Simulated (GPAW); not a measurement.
A run of GPAW 26.7.0 is set up as follows.

Contents of run.py:

```python
from ase import Atoms
from ase.calculators.mixing import SumCalculator
from ase.filters import FrechetCellFilter
from ase.io import write
from ase.optimize import BFGS
from dftd4.ase import DFTD4
from gpaw import GPAW, PW, setup_paths

setup_paths.insert(0, '.')

atoms = Atoms(['Pd', 'Ge', 'Ge', 'Ge'],
              cell=[[4.142023, 0.0, 0.0],
                    [0.0, 4.142023, 0.0],
                    [0.0, 0.0, 4.142023]],
              scaled_positions=[[0.0, 0.0, 0.0],
                                [0.5, 0.5, 0.0],
                                [0.5, 0.0, 0.5],
                                [0.0, 0.5, 0.5]],
              pbc=True)

calc = GPAW(mode=PW(600),
            xc='PBEsol',
            kpts={'size': (7, 7, 7), 'gamma': True},
            occupations={'name': 'fermi-dirac', 'width': 0.05},
            nbands=27,
            convergence={'density': 1e-05, 'forces': 0.0001},
            maxiter=150,
            txt='gpaw.txt')
atoms.calc = SumCalculator([calc, DFTD4(method='pbesol')])
opt = BFGS(FrechetCellFilter(atoms), trajectory='relax.traj', logfile='-')
done = opt.run(fmax=0.02, steps=60)
calc.write('gs.gpw')
write('result.traj', atoms)
print('Converged:', done)
print('Cell:', atoms.cell.cellpar().round(4))
print('Volume:', round(atoms.get_volume(), 4))
print(atoms.get_scaled_positions().round(5))
```

Potentials or basis: PAW data sets generated in the run's folder for this functional, pw.

The run is started by

```sh
$ gpaw-setup -f PBEsol Ge Pd
$ OMP_NUM_THREADS=1 python run.py
```

Question: Estimate the band gap on the k mesh.

Answer: None (metal or under the smearing width).

Question: Estimate the relaxed volume.

Answer: 16.52 Å³/atom.

Question: Estimate the relaxed cell.

Answer: a = 4.043 Å, b = 4.043 Å, c = 4.043 Å, α = 90.00°, β = 90.00°, γ = 90.00°.

Question: Estimate the space group after relaxing (to 0.05 Å).

Answer: Pm-3m (No. 221).

Final structure:
```cif
data_structure
_symmetry_space_group_name_H-M 'P 1'
_symmetry_Int_Tables_number 1
_cell_length_a 4.0430
_cell_length_b 4.0430
_cell_length_c 4.0430
_cell_angle_alpha 90.000
_cell_angle_beta 90.000
_cell_angle_gamma 90.000
_cell_volume 66.09
loop_
_atom_site_label
_atom_site_type_symbol
_atom_site_fract_x
_atom_site_fract_y
_atom_site_fract_z
_atom_site_occupancy
Pd1 Pd 0.00000 0.00000 0.00000 1
Ge1 Ge 0.50000 0.50000 0.00000 1
Ge2 Ge 0.50000 0.00000 0.50000 1
Ge3 Ge 0.00000 0.50000 0.50000 1
```

Caveat: the real-space grid changes only in steps as the cell moves; pairwise dispersion overbinds metals, which lowers pressure and volume.

The PBEsol+D4 cell relaxation behind this (4 atoms in its input) took 3.5 min (wall time) on one thread of Intel Xeon at 2.5 GHz (Skylake/Cascade Lake). The host was shared with other jobs, which can slow a run.
